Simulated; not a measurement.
# GeH (doublet): correlated methods under varied settings at distance Ge1–H2 = 2.265 Å

Aim: run GeH (doublet) at one geometry under a spread of methods and options, and see what each costs and gives.

Computed with an electronic-structure code, Gaussian basis. Level: the settings change from run to run.

19 further runs of the same task are left out: 13 that didn't finish, 6 set aside as unsound or not needed.

### 1 What is computed

The geometry derives from a PBE0/def2-TZVP stationary point (not a proven minimum). One bond is set to the value named and the two fragments are kept rigid. No spin-orbit coupling is included. The filled d shell of Ge may be among the frozen orbitals whatever the setting's name suggests; the logs give the count.

2 atoms, charge 0, spin multiplicity 2.

Atoms are counted from 1 here; the program's logs count them from 0.

No contacts short enough for the rule that draws bonds.

### 2 CCSD on ROHF/def2-SVP

The input, in.yaml:

```yaml
crystal:
  periodic: [false, false, false]
  atoms:
    - {symbol: Ge, position_ang: [0.000000, 0.000000, 0.000000]}
    - {symbol: H, position_ang: [0.000000, 0.000000, 2.265000]}
basis:
  gaussian: {orbitals: def2-SVP}
magnetization: {spin_polarized: false, initial_magnetization: 1}
correlation: {method: ccsd, electrons: valence}
scf: {lower_state_search: off}
```

The run is started by

```sh
> dft run in.yaml --threads 1 --pin off --events-out ev --progress --plain --max-ram 2393MiB
```

Standard output (excerpt; [...] marks lines left out):

```text
Functional definition: HF
  name "HF"
  cite "Fock, Z. Phys. 61, 126 (1930) doi:10.1007/BF01340294"
  parent pbe
[...]
367 factors; integrals over basis functions are off by at most 1.3e-3 eV
[...]
mean field -56479.16436005 eV, -2075.5710072793 hartree, gradient 2.4e-6 eV, S^2 0.750000; 0 other end points of the search recorded, 0 dependent functions left out
9 core orbitals not correlated: weight in the atoms' cores, before any rotation towards them, 1.000 or more for the frozen orbitals, at most 0.000 for the correlated occupied ones
reference -56479.16436005 eV, -2075.5710072793 hartree; 8, 7 occupied and 20, 21 virtual orbitals, 367 factors
second order -5.31008989 eV of doubles, -0.05994586 eV of singles
cycle   1  -5.42972804 eV  change   -5.9e-2 eV  update   8.5e-2
[...]
cycle  12  -5.83755654 eV  change   -1.8e-5 eV  update   1.6e-5
Total energy: -56485.00191659 eV, -2075.7855335253 hartree
Checks for a lower state left out: stability, starts, cluster_reference, orbital_swaps, neighbouring_geometries, increment
```

It took 0.45 s on 1 thread of Arm Neoverse V2, shared host.

From the report: correlation -5.8376 eV; T1 0.022; largest double amplitude 0.21.

### 3 NEVPT4(SD)(1,8)/6-31G

The input, in.yaml:

```yaml
crystal:
  periodic: [false, false, false]
  atoms:
    - {symbol: Ge, position_ang: [0.000000, 0.000000, 0.000000]}
    - {symbol: H, position_ang: [0.000000, 0.000000, 2.265000]}
basis:
  gaussian: {orbitals: 6-31G}
magnetization: {spin_polarized: false, initial_magnetization: 1}
correlation: {method: fic_nevpt4_sd, electrons: outside_noble_gas, active_space: {window: {electrons: 1, orbitals: 8}}}
```

The command is unchanged.

Standard output (excerpt; [...] marks lines left out):

```text
Functional definition: HF
  name "HF"
  cite "Fock, Z. Phys. 61, 126 (1930) doi:10.1007/BF01340294"
  parent pbe
[...]
285 factors; integrals over basis functions are off by at most 6.1e-4 eV
[...]
mean field -56477.26872268 eV, -2075.5013438909 hartree, gradient 1.7e-6 eV, S^2 0.750000; 2 other end points of the search recorded, 0 dependent functions left out
reference -56477.26872268 eV, -2075.5013438909 hartree; 17, 16 occupied and 14, 15 virtual orbitals, 285 factors
state -56477.26872268 eV, -2075.5013438909 hartree
state -56477.26872268 eV, -2075.5013438909 hartree; corrected -56478.68890777 eV, -2075.5535347301 hartree
WARN: 7 active orbitals are nearly empty or full. The corrections depend on them more than the energy does, and are more stable in an active space without them
Total energy: -56478.68890777 eV, -2075.5535347301 hartree
```

Run time: 1.1 s. Hardware: 1 thread of Arm Neoverse V2, shared host.

From the report: 2 determinants; active occupations 1.00, 0.00, 0.00, 0.00, 0.00, 0.00, 0.00, 0.00. The report marks this result as in doubt.

### 4 MRCISD+Q(relaxed)(5,6)/def2-SVP

The input, in.yaml:

```yaml
crystal:
  periodic: [false, false, false]
  atoms:
    - {symbol: Ge, position_ang: [0.000000, 0.000000, 0.000000]}
    - {symbol: H, position_ang: [0.000000, 0.000000, 2.265000]}
basis:
  gaussian: {orbitals: def2-SVP}
magnetization: {spin_polarized: false, initial_magnetization: 1}
correlation: {method: fic_mrcisd_q_relaxed, electrons: outside_noble_gas, active_space: {window: {electrons: 5, orbitals: 6}, states: [{multiplicity: 2, weights: [0.5, 1, 1]}]}}
```

Same command.

Standard output:

```text
Functional definition: HF
  name "HF"
  cite "Fock, Z. Phys. 61, 126 (1930) doi:10.1007/BF01340294"
  parent pbe
  exchange = exact_x
  correlation = 0
544 factors; integrals over basis functions are off by at most 1.9e-7 eV
mean field evaluation 1: about -56478.6574 eV, gradient 7.7e0 eV
mean field evaluation 2: about -56478.6606 eV, gradient 7.7e0 eV
mean field evaluation 4: about -56479.1606 eV, gradient 1.1e0 eV
mean field evaluation 8: about -56479.1644 eV, gradient 6.3e-4 eV
mean field evaluation 16: about -56479.1644 eV, gradient 6.9e-4 eV
mean field -56479.16437247 eV, -2075.5710077355 hartree, gradient 2.6e-6 eV, S^2 0.750000; 2 other end points of the search recorded, 0 dependent functions left out
reference -56479.16437247 eV, -2075.5710077355 hartree; 17, 16 occupied and 20, 21 virtual orbitals, 544 factors
state -56480.53452627 eV, -2075.6213599591 hartree
state -56480.53452625 eV, -2075.6213599583 hartree
state -56478.87481944 eV, -2075.5603668580 hartree
contracted CI cycle   1: correlation 0.00000000 eV, 0.0000000000 hartree, residual 7.16e0 eV
contracted CI cycle   2: correlation -1.23734888 eV, -0.0454717326 hartree, residual 1.46e0 eV
contracted CI cycle   3: correlation -1.28241895 eV, -0.0471280270 hartree, residual 5.19e-1 eV
contracted CI cycle   4: correlation -1.28856062 eV, -0.0473537292 hartree, residual 1.91e-1 eV
contracted CI cycle   5: correlation -1.28939216 eV, -0.0473842879 hartree, residual 8.62e-2 eV
contracted CI cycle   6: correlation -1.28960280 eV, -0.0473920287 hartree, residual 4.00e-2 eV
contracted CI cycle   7: correlation -1.28965696 eV, -0.0473940189 hartree, residual 2.08e-2 eV
contracted CI cycle   8: correlation -1.28966792 eV, -0.0473944217 hartree, residual 8.53e-3 eV
contracted CI cycle   9: correlation -1.28966983 eV, -0.0473944922 hartree, residual 3.67e-3 eV
contracted CI cycle  10: correlation -1.28967018 eV, -0.0473945048 hartree, residual 1.47e-3 eV
contracted CI cycle  11: correlation -1.28967023 eV, -0.0473945068 hartree, residual 5.73e-4 eV
contracted CI cycle   1: correlation 0.00000000 eV, 0.0000000000 hartree, residual 7.16e0 eV
contracted CI cycle   2: correlation -1.23734886 eV, -0.0454717317 hartree, residual 1.46e0 eV
contracted CI cycle   3: correlation -1.28241892 eV, -0.0471280262 hartree, residual 5.19e-1 eV
contracted CI cycle   4: correlation -1.28856059 eV, -0.0473537284 hartree, residual 1.91e-1 eV
contracted CI cycle   5: correlation -1.28939214 eV, -0.0473842871 hartree, residual 8.62e-2 eV
contracted CI cycle   6: correlation -1.28960278 eV, -0.0473920279 hartree, residual 4.00e-2 eV
contracted CI cycle   7: correlation -1.28965693 eV, -0.0473940181 hartree, residual 2.08e-2 eV
contracted CI cycle   8: correlation -1.28966789 eV, -0.0473944209 hartree, residual 8.53e-3 eV
contracted CI cycle   9: correlation -1.28966981 eV, -0.0473944914 hartree, residual 3.67e-3 eV
contracted CI cycle  10: correlation -1.28967015 eV, -0.0473945040 hartree, residual 1.47e-3 eV
contracted CI cycle  11: correlation -1.28967021 eV, -0.0473945060 hartree, residual 5.73e-4 eV
state -56480.53452627 eV, -2075.6213599591 hartree; corrected -56481.87449526 eV, -2075.6706029113 hartree
state -56480.53452625 eV, -2075.6213599583 hartree; corrected -56481.87449524 eV, -2075.6706029105 hartree
contracted CI cycle   1: correlation -0.00000000 eV, -0.0000000000 hartree, residual 6.79e0 eV
contracted CI cycle   2: correlation -1.24319800 eV, -0.0456866838 hartree, residual 1.26e0 eV
contracted CI cycle   3: correlation -1.27744314 eV, -0.0469451695 hartree, residual 3.81e-1 eV
contracted CI cycle   4: correlation -1.28090170 eV, -0.0470722694 hartree, residual 1.29e-1 eV
contracted CI cycle   5: correlation -1.28132169 eV, -0.0470877035 hartree, residual 5.02e-2 eV
contracted CI cycle   6: correlation -1.28139420 eV, -0.0470903681 hartree, residual 2.30e-2 eV
contracted CI cycle   7: correlation -1.28141020 eV, -0.0470909562 hartree, residual 9.22e-3 eV
contracted CI cycle   8: correlation -1.28141241 eV, -0.0470910374 hartree, residual 3.80e-3 eV
contracted CI cycle   9: correlation -1.28141275 eV, -0.0470910498 hartree, residual 1.13e-3 eV
contracted CI cycle  10: correlation -1.28141277 eV, -0.0470910508 hartree, residual 3.22e-4 eV
state -56478.87481944 eV, -2075.5603668580 hartree; corrected -56480.20810537 eV, -2075.6093642124 hartree
an earlier search ended where averaged states of different weights were degenerate, so these states were given the mean of their weights and the orbitals were optimised with it
Total energy: -56481.20793930 eV, -2075.6461074315 hartree
```

Run time: 3.4 s. Hardware: 1 thread of Arm Neoverse V2, shared host.

From the report: 74 determinants; active occupations (of the averaged states) 1.96, 1.47, 0.71, 0.71, 0.15, 0.01.

### 5 MP2 on UHF/cc-pVTZ

The input, in.yaml:

```yaml
crystal:
  periodic: [false, false, false]
  atoms:
    - {symbol: Ge, position_ang: [0.000000, 0.000000, 0.000000]}
    - {symbol: H, position_ang: [0.000000, 0.000000, 2.265000]}
basis:
  gaussian: {orbitals: cc-pVTZ}
magnetization: {spin_polarized: true, initial_magnetization: 1}
correlation: {method: mp2, electrons: outside_noble_gas}
```

Launched as before.

Standard output (excerpt; [...] marks lines left out):

```text
Functional definition: HF
  name "HF"
  cite "Fock, Z. Phys. 61, 126 (1930) doi:10.1007/BF01340294"
  parent pbe
[...]
359 factors; integrals over basis functions are off by at most 1.2e-3 eV
[...]
mean field -56487.69503782 eV, -2075.8845039051 hartree, gradient 2.4e-6 eV, S^2 1.106821; 17 other end points of the search recorded, 0 dependent functions left out
14 core orbitals not correlated: weight in the atoms' cores, before any rotation towards them, 1.000 or more for the frozen orbitals, at most 0.000 for the correlated occupied ones
reference -56487.69503782 eV, -2075.8845039051 hartree; 3, 2 occupied and 40, 41 virtual orbitals, 359 factors
second order -1.84180035 eV of doubles, -0.00000000 eV of singles
Total energy: -56489.53683817 eV, -2075.9521888196 hartree
```

Run time: 3.3 s. Hardware: 1 thread of Arm Neoverse V2, shared host.

From the report: ⟨S²⟩ of the determinant 1.107 (pure doublet: 0.75).

### 6 HF/def2-mTZVP

The input, in.yaml:

```yaml
crystal:
  periodic: [false, false, false]
  atoms:
    - {symbol: Ge, position_ang: [0.000000, 0.000000, 0.000000]}
    - {symbol: H, position_ang: [0.000000, 0.000000, 2.265000]}
basis:
  gaussian: {orbitals: def2-mTZVP, point_charges: [{charge: -0.50, position_ang: [2.549, 0.228, 0.768]}]}
magnetization: {spin_polarized: false, initial_magnetization: 1}
hamiltonian: {xc: hf}
output: {forces: true, orbitals: {seedname: orbitals}}
```

Launched as before.

Standard output (excerpt; [...] marks lines left out):

```text
Functional definition: HF
  name "HF"
  cite "Fock, Z. Phys. 61, 126 (1930) doi:10.1007/BF01340294"
  parent pbe
[...]
375 factors; integrals over basis functions are off by at most 6.4e-4 eV
[...]
mean field -56486.78071858 eV, -2075.8509032928 hartree, gradient 2.6e-5 eV, S^2 0.750000; 2 other end points of the search recorded, 0 dependent functions left out
[...]
reference -56486.78071858 eV, -2075.8509032928 hartree; 17, 16 occupied and 22, 23 virtual orbitals, 375 factors
Total energy: -56486.78071858 eV, -2075.8509032928 hartree
Atom 0 at     0.000000     0.000000     0.000000 Å, force     0.835322     0.074717     3.146269 eV/Å
Atom 1 at     0.000000     0.000000     2.265000 Å, force    -0.262046    -0.023439    -2.740695 eV/Å
Dipole moment:     0.168479     0.015070    -0.526002 e Å
```

Wall time 0.48 s (1 thread of Arm Neoverse V2, shared host).

### 7 BCCD(T) on UHF/cc-pVTZ

The input, in.yaml:

```yaml
crystal:
  periodic: [false, false, false]
  atoms:
    - {symbol: Ge, position_ang: [0.000000, 0.000000, 0.000000]}
    - {symbol: H, position_ang: [0.000000, 0.000000, 2.265000]}
basis:
  gaussian: {orbitals: cc-pVTZ}
magnetization: {spin_polarized: true, initial_magnetization: 1}
correlation: {method: bccd_t, electrons: outside_noble_gas, diis_vectors: 1}
```

Same command.

Standard output (excerpt; [...] marks lines left out):

```text
Functional definition: HF
  name "HF"
  cite "Fock, Z. Phys. 61, 126 (1930) doi:10.1007/BF01340294"
  parent pbe
[...]
359 factors; integrals over basis functions are off by at most 1.2e-3 eV
[...]
mean field -56487.69503782 eV, -2075.8845039051 hartree, gradient 2.4e-6 eV, S^2 1.106821; 19 other end points of the search recorded, 0 dependent functions left out
determinant -56487.69503782 eV, -2075.8845039051 hartree, with singles and doubles -56490.43043617 eV, -2075.9850279403 hartree
determinant -56487.56868730 eV, -2075.8798606091 hartree, with singles and doubles -56490.44169161 eV, -2075.9854415701 hartree
determinant -56486.95892429 eV, -2075.8574522319 hartree, with singles and doubles -56488.86167710 eV, -2075.9273771079 hartree
determinant -56486.70680272 eV, -2075.8481869349 hartree, with singles and doubles -56488.66111379 eV, -2075.9200065421 hartree
[...]
determinant -56485.17358425 eV, -2075.7918421955 hartree, with singles and doubles -56487.93377682 eV, -2075.8932774016 hartree
determinant -56487.69503782 eV, -2075.8845039051 hartree, with singles and doubles -56490.39268079 eV, -2075.9836404557 hartree
determinant -56487.56868730 eV, -2075.8798606091 hartree, with singles and doubles -56490.38437618 eV, -2075.9833352670 hartree
14 core orbitals not correlated: weight in the atoms' cores, before any rotation towards them, 1.000 or more for the frozen orbitals, at most 0.000 for the correlated occupied ones
reference -56487.69503782 eV, -2075.8845039051 hartree; 3, 2 occupied and 40, 41 virtual orbitals, 359 factors
second order -1.84180035 eV of doubles, -0.00000000 eV of singles
cycle   1  -2.75204767 eV  change   -5.4e-2 eV  update   3.7e-2
[...]
cycle  25  -2.70306738 eV  change    1.5e-6 eV  update   1.9e-6
perturbative correction -0.10471496 eV, -0.0038482037 hartree
Total energy: -56490.50282016 eV, -2075.9876880029 hartree
```

It took 11 s on 1 thread of Arm Neoverse V2, shared host.

From the report: ⟨S²⟩ of the determinant 1.107 (pure doublet: 0.75); correlation -2.8078 eV; largest double amplitude 0.18.

### 8 CCSDT(Q) on ROHF/def2-SVP

The input, in.yaml:

```yaml
crystal:
  periodic: [false, false, false]
  atoms:
    - {symbol: Ge, position_ang: [0.000000, 0.000000, 0.000000]}
    - {symbol: H, position_ang: [0.000000, 0.000000, 2.265000]}
basis:
  gaussian: {orbitals: def2-SVP}
magnetization: {spin_polarized: false, initial_magnetization: 1}
correlation: {method: ccsdt_q, electrons: valence}
scf: {lower_state_search: full}
```

The command is unchanged.

Standard output (excerpt; [...] marks lines left out):

```text
Functional definition: HF
  name "HF"
  cite "Fock, Z. Phys. 61, 126 (1930) doi:10.1007/BF01340294"
  parent pbe
[...]
544 factors; integrals over basis functions are off by at most 1.9e-7 eV
[...]
mean field -56479.16437247 eV, -2075.5710077355 hartree, gradient 2.6e-6 eV, S^2 0.750000; 7 other end points of the search recorded, 0 dependent functions left out
[...]
determinant -56479.16437247 eV, -2075.5710077355 hartree, with singles and doubles -56485.00220491 eV, -2075.7855441207 hartree
determinant -56477.02989787 eV, -2075.4925672409 hartree, with singles and doubles -56482.45257954 eV, -2075.6918471165 hartree
determinant -56476.71098830 eV, -2075.4808475305 hartree, with singles and doubles -56482.34582113 eV, -2075.6879238176 hartree
9 core orbitals not correlated: weight in the atoms' cores, before any rotation towards them, 1.000 or more for the frozen orbitals, at most 0.000 for the correlated occupied ones
reference -56479.16437247 eV, -2075.5710077355 hartree; 8, 7 occupied and 20, 21 virtual orbitals, 544 factors
second order -5.31011437 eV of doubles, -0.05994571 eV of singles
cycle   1  -5.42973439 eV  change   -5.9e-2 eV  update   9.0e-2
[...]
cycle  18  -6.02937025 eV  change   -3.7e-7 eV  update   1.2e-6
perturbative correction 0.00733774 eV, 0.0002696569 hartree
Total energy: -56485.18640498 eV, -2075.7923133487 hartree
```

Run time: 16 s. Hardware: 1 thread of Arm Neoverse V2, shared host; peak memory 0.34 GiB.

From the report: correlation -6.0220 eV; T1 0.022; largest double amplitude 0.22.

### 9 CCSDT(Q)/B on UHF/aug-cc-pVDZ

The input, in.yaml:

```yaml
crystal:
  periodic: [false, false, false]
  atoms:
    - {symbol: Ge, position_ang: [0.000000, 0.000000, 0.000000]}
    - {symbol: H, position_ang: [0.000000, 0.000000, 2.265000]}
basis:
  gaussian: {orbitals: aug-cc-pVDZ, fitting: {mean_field: def2-universal-jkfit}}
magnetization: {spin_polarized: true, initial_magnetization: 1}
correlation: {method: ccsdt_q_b, electrons: outside_noble_gas}
scf: {lower_state_search: light}
output: {forces: true}
```

Launched as before.

Standard output (excerpt; [...] marks lines left out):

```text
Functional definition: HF
  name "HF"
  cite "Fock, Z. Phys. 61, 126 (1930) doi:10.1007/BF01340294"
  parent pbe
[...]
284 factors; integrals over basis functions are off by at most 6.0e-1 eV
[...]
mean field -56485.81318952 eV, -2075.8153472556 hartree, gradient 2.9e-6 eV, S^2 1.109923; 17 other end points of the search recorded, 0 dependent functions left out
determinant -56485.81318952 eV, -2075.8153472556 hartree, with singles and doubles -56488.27435596 eV, -2075.9057934539 hartree
determinant -56485.66700768 eV, -2075.8099751720 hartree, with singles and doubles -56488.26751268 eV, -2075.9055419679 hartree
determinant -56485.07545057 eV, -2075.7882358494 hartree, with singles and doubles -56486.74552873 eV, -2075.8496100895 hartree
determinant -56484.79077983 eV, -2075.7777743923 hartree, with singles and doubles -56486.52233849 eV, -2075.8414079995 hartree
[...]
determinant -56485.66217199 eV, -2075.8097974637 hartree, with singles and doubles -56488.27465601 eV, -2075.9058044805 hartree
14 core orbitals not correlated: weight in the atoms' cores, before any rotation towards them, 1.000 or more for the frozen orbitals, at most 0.000 for the correlated occupied ones
reference -56485.81318952 eV, -2075.8153472556 hartree; 3, 2 occupied and 28, 29 virtual orbitals, 284 factors
second order -1.56404244 eV of doubles, -0.00000000 eV of singles
cycle   1  -1.98223597 eV  change   -4.2e-1 eV  update   7.8e-2
[...]
cycle  19  -2.56895053 eV  change   -4.4e-7 eV  update   2.0e-7
perturbative correction -0.00243199 eV, -0.0000893742 hartree
[...]
Total energy: -56488.38457204 eV, -2075.9098438204 hartree
Atom 0 at     0.000000     0.000000     0.000000 Å, force     0.000000     0.000000     2.166495 eV/Å
Atom 1 at     0.000000     0.000000     2.265000 Å, force    -0.000000    -0.000000    -2.166495 eV/Å
Dipole moment:     0.000000     0.000000    -0.370413 e Å
```

It took 20 s on 1 thread of Arm Neoverse V2, shared host; peak memory 0.35 GiB.

From the report: ⟨S²⟩ of the determinant 1.110 (pure doublet: 0.75); correlation -2.5714 eV; T1 0.093; largest double amplitude 0.10.

### 10 All runs side by side

Where basis and cores are those of an earlier FCI/cc-pVTZ run (-56490.5303 eV), and the state is the same kind, the miss against it is given. † marks a result that the program doubts.

```
                                                   level         correlated  functions  energy (eV)  from FCI (meV)    time
                                   CCSD on ROHF/def2-SVP            valence         37  -56485.0019                  0.45 s
                                 NEVPT4(SD)(1,8)/6-31G †  outside noble gas         31  -56478.6889                   1.1 s
MRCISD+Q(relaxed)(5,6)/def2-SVP (mean of several states)  outside noble gas         37  -56481.2079                   3.4 s
                                      MP2 on UHF/cc-pVTZ  outside noble gas         57  -56489.5368           993.5   3.3 s
                   HF/def2-mTZVP (beside a point charge)                            39  -56486.7807                  0.48 s
                                  BCCD(T) on UHF/cc-pVTZ  outside noble gas         57  -56490.5028            27.5    11 s
                               CCSDT(Q) on ROHF/def2-SVP            valence         37  -56485.1864                    16 s
                           CCSDT(Q)/B on UHF/aug-cc-pVDZ  outside noble gas         45  -56488.3846                    20 s
```

### 11 Outcome

```
quantity                                value
    runs                                    8
quickest        CCSD on ROHF/def2-SVP, 0.45 s
 slowest  CCSDT(Q)/B on UHF/aug-cc-pVDZ, 20 s
```

In words: Total energies in different bases, with other cores or another treatment of relativity can't be set against each other. CCSDT(Q)/B on UHF/aug-cc-pVDZ took 45 times as long as CCSD on ROHF/def2-SVP; the jobs differ in more than the method. Among the correlated runs with a miss given, it spans +28 to +993 meV.
